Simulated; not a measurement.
# Ionising fluorine step by step, F to F⁸⁺

Aim: the successive ionisation energies of fluorine, each ion in the ground configuration that NIST lists, set against the tabulated values. The LB94 potential has no energy functional, so minus the highest eigenvalue is the estimate.

The numbers are computed with a radial shooting solver on a logarithmic mesh, Libxc functionals (scalar-relativistic Kohn-Sham, LB94 model potential, spin-polarised, spherical densities, finite nucleus; open shells are filled with parallel spins first), except any that are marked as measured or tabulated.

**Experimental background.**

From NIST Atomic Spectra Database: ionisation energy of F 17.4228 eV; ionisation energy of F⁺ 34.9708 eV; ionisation energy of F⁵⁺ 157.163 eV; ionisation energy of F⁶⁺ 185.187 eV.

The runs below are set against these values where they give the same quantity.

**1. Starting point**

- element: fluorine (Z = 9)
- charges: 0 to 8
- first configuration: [He] 2s2 2p5
- last configuration: 1s1

The outer shells:

F
```
[He] core
2s [↑↓]
2p [↑↓][↑↓][↑ ]
```

F⁸⁺
```
1s [↑ ]
```

In the logs a row gives level, spin channel, occupation and eigenvalue; Etot, Ekin, Encl (electron-nucleus), Eh (Hartree) and Exc are energies, all in hartree; err is the last residual, it the number of iterations.

LB94 adds a gradient term to the LDA potential that gives it a −1/r tail. It is a model potential with no energy functional, so Etot and Exc are not given.

**2. F, [He] 2s2 2p5**

Settings of this run:

```text
Z 9
configuration [He] 2s2 2p5
relativity scalar-relativistic
functional lda,pw
model_potential LB94
spin polarised
nucleus finite rms 2.8976 fm
c 137.035999084
```

Log:

```text
1s      1   1.0000         -25.39596101
2s      1   1.0000          -1.36652822
2p      1   3.0000          -0.69414875
1s      2   1.0000         -25.41369560
2s      2   1.0000          -1.31126233
2p      2   2.0000          -0.64616638
Etot None
Ekin 100.73585983837602
Encl -240.42843661699408
Eh 50.261047511117624
Exc None
err 1.25711132429432e-10
it 15
```

Highest occupied level: 2p down at -17.583 eV.

Radial moments (bohr):

| level | occupation | energy (eV) | <r> | outermost maximum (interpolated) | 90 % within | nodes |
| --- | --- | --- | --- | --- | --- | --- |
| 1s down | 1 | -691.54 | 0.1752 | 0.115 | 0.313 | 0 |
| 1s up | 1 | -691.06 | 0.1753 | 0.115 | 0.313 | 0 |
| 2s up | 1 | -37.185 | 1.004 | 0.765 | 1.62 | 1 |
| 2s down | 1 | -35.681 | 1.013 | 0.768 | 1.64 | 1 |
| 2p up | 3 | -18.889 | 1.071 | 0.693 | 1.88 | 0 |
| 2p down | 2 | -17.583 | 1.090 | 0.695 | 1.93 | 0 |

The radial density on a logarithmic grid:

| r (bohr) | 4πr²ρ (e/bohr) |
| --- | --- |
| 0.00619 | 0.1961 |
| 0.00852 | 0.3561 |
| 0.0116 | 0.6276 |
| 0.0160 | 1.098 |
| 0.0219 | 1.843 |
| 0.0302 | 3.010 |
| 0.0412 | 4.606 |
| 0.0568 | 6.617 |
| 0.0775 | 8.545 |
| 0.107 | 9.713 |
| 0.146 | 9.283 |
| 0.201 | 7.230 |
| 0.274 | 5.006 |
| 0.378 | 4.317 |
| 0.520 | 5.349 |
| 0.711 | 6.179 |
| 0.979 | 5.312 |
| 1.34 | 3.239 |
| 1.84 | 1.319 |
| 2.52 | 0.3525 |
| 3.47 | 0.05108 |

**3. F⁺, [He] 2s2 2p4**

Changes since step 2:

```diff
@@ -1,3 +1,3 @@
 Z 9
-configuration [He] 2s2 2p5
+configuration [He] 2s2 2p4
 relativity scalar-relativistic
```

Log:

```text
1s      1   1.0000         -26.19330853
2s      1   1.0000          -2.07673080
2p      1   3.0000          -1.39514979
1s      2   1.0000         -26.23565407
2s      2   1.0000          -1.94601113
2p      2   1.0000          -1.27945476
Etot None
Ekin 99.86881900584032
Encl -233.37441720250652
Eh 44.252986193711706
Exc None
err 1.4629855734686037e-09
it 15
```

2p down is the highest filled level (-34.816 eV).

**4. F²⁺, [He] 2s2 2p3**

Changes since step 3:

```diff
@@ -1,3 +1,3 @@
 Z 9
-configuration [He] 2s2 2p4
+configuration [He] 2s2 2p3
 relativity scalar-relativistic
```

Log:

```text
1s      1   1.0000         -27.17752492
2s      1   1.0000          -2.89970533
2p      1   3.0000          -2.22349218
1s      2   1.0000         -27.25991600
2s      2   1.0000          -2.65203086
2p      2   0.0000          -2.00537969
Etot None
Ekin 98.30407026857263
Encl -224.66178294474582
Eh 37.87942705250181
Exc None
err 4.830706053522793e-10
it 14
```

The top filled level is 2p up, -60.504 eV.

**5. F³⁺, [He] 2s2 2p2**

Changes since step 4:

```diff
@@ -1,3 +1,3 @@
 Z 9
-configuration [He] 2s2 2p3
+configuration [He] 2s2 2p2
 relativity scalar-relativistic
```

Log:

```text
1s      1   1.0000         -28.37300023
2s      1   1.0000          -3.76755572
2p      1   2.0000          -3.11952539
1s      2   1.0000         -28.44048789
2s      2   1.0000          -3.56323935
2p      2   0.0000          -2.93955015
Etot None
Ekin 95.93779210557753
Encl -214.29505018254156
Eh 31.381735552635323
Exc None
err 2.4599706521917276e-10
it 14
```

2p up is the highest filled level (-84.887 eV).

**6. F⁴⁺, [He] 2s2 2p1**

Changes since step 5:

```diff
@@ -1,3 +1,3 @@
 Z 9
-configuration [He] 2s2 2p2
+configuration [He] 2s2 2p1
 relativity scalar-relativistic
```

Log:

```text
1s      1   1.0000         -29.75215202
2s      1   1.0000          -4.70169072
2p      1   1.0000          -4.10482702
1s      2   1.0000         -29.79580983
2s      2   1.0000          -4.56914672
2p      2   0.0000          -3.98946366
Etot None
Ekin 92.6406777939088
Encl -202.35427680488408
Eh 25.111216952825558
Exc None
err 7.741113491232778e-10
it 14
```

The top filled level is 2p up, -111.70 eV.

**7. F⁵⁺, [He] 2s2**

Changes since step 6:

```diff
@@ -1,3 +1,3 @@
 Z 9
-configuration [He] 2s2 2p1
+configuration [He] 2s2
 relativity scalar-relativistic
```

Log:

```text
1s      1   1.0000         -31.33109707
2s      1   1.0000          -5.66556373
1s      2   1.0000         -31.33109707
2s      2   1.0000          -5.66556373
Etot None
Ekin 88.22728395886448
Encl -188.75751321826323
Eh 19.290091092915926
Exc None
err 7.088041293178203e-10
it 13
```

Highest occupied level: 2s at -154.17 eV.

**8. F⁶⁺, [He] 2s1**

Changes since step 7:

```diff
@@ -1,3 +1,3 @@
 Z 9
-configuration [He] 2s2
+configuration [He] 2s1
 relativity scalar-relativistic
```

Log:

```text
1s      1   1.0000         -32.84985633
2s      1   1.0000          -6.76377456
1s      2   1.0000         -32.82220962
2s      2   0.0000          -6.98270078
Etot None
Ekin 82.30510915024604
Encl -173.15622122976202
Eh 14.605073147517588
Exc None
err 5.661311769844426e-10
it 13
```

The top filled level is 2s up, -184.05 eV.

**9. F⁷⁺, [He]**

Changes since step 8:

```diff
@@ -1,3 +1,3 @@
 Z 9
-configuration [He] 2s1
+configuration [He]
 relativity scalar-relativistic
```

Log:

```text
1s      1   1.0000         -34.44471728
1s      2   1.0000         -34.44471728
Etot None
Ekin 75.27997906978064
Encl -156.23471373504293
Eh 10.781242181908667
Exc None
err 1.5232854269383393e-10
it 13
```

The top filled level is 1s, -937.29 eV.

**10. F⁸⁺, 1s1**

Changes since step 9:

```diff
@@ -1,3 +1,3 @@
 Z 9
-configuration [He]
+configuration 1s1
 relativity scalar-relativistic
```

Log:

```text
1s      1   1.0000         -39.80422322
Etot None
Ekin 40.35127621193694
Encl -80.89437762169419
Eh 2.8051388968340394
Exc None
err 1.7261290588681893e-09
it 11
```

Highest occupied level: 1s up at -1083.1 eV.

**11. Summary of results**

| species | configuration | −ε(HOMO) (eV) | NIST (eV) | error (%) |
| --- | --- | --- | --- | --- |
| F | [He] 2s2 2p5 | 17.583 | 17.423 (exp.) | +0.9 |
| F⁺ | [He] 2s2 2p4 | 34.816 | 34.971 (exp.) | -0.4 |
| F²⁺ | [He] 2s2 2p3 | 60.504 | 62.708 (semi-emp.) | -3.5 |
| F³⁺ | [He] 2s2 2p2 | 84.887 | 87.18 (semi-emp.) | -2.6 |
| F⁴⁺ | [He] 2s2 2p1 | 111.70 | 114.25 (semi-emp.) | -2.2 |
| F⁵⁺ | [He] 2s2 | 154.17 | 157.16 (exp.) | -1.9 |
| F⁶⁺ | [He] 2s1 | 184.05 | 185.19 (exp.) | -0.6 |
| F⁷⁺ | [He] | 937.29 | 953.90 (theory) | -1.7 |
| F⁸⁺ | 1s1 | 1083.1 | 1103.1 (theory) | -1.8 |

What this shows: Reference values: NIST Atomic Spectra Database (exp. measured, semi-emp. semi-empirical, theory a theoretical value adopted there). Per unit of the charge left behind, the cost jumps most at F⁷⁺ ([He]): from 184.05 to 937.29 eV. There the highest level belongs to another shell. Against the measured or semi-empirical entries the eigenvalue estimates err by -1.5 % on average (signed), at worst -3.5 % (F²⁺). Open shells are spherical and high-spin; term and fine-structure splittings are not resolved.

Time and hardware: 9 timed runs behind this took 0.02 to 3.1 s of wall time each (median 0.06 s), on one thread (processor not recorded).
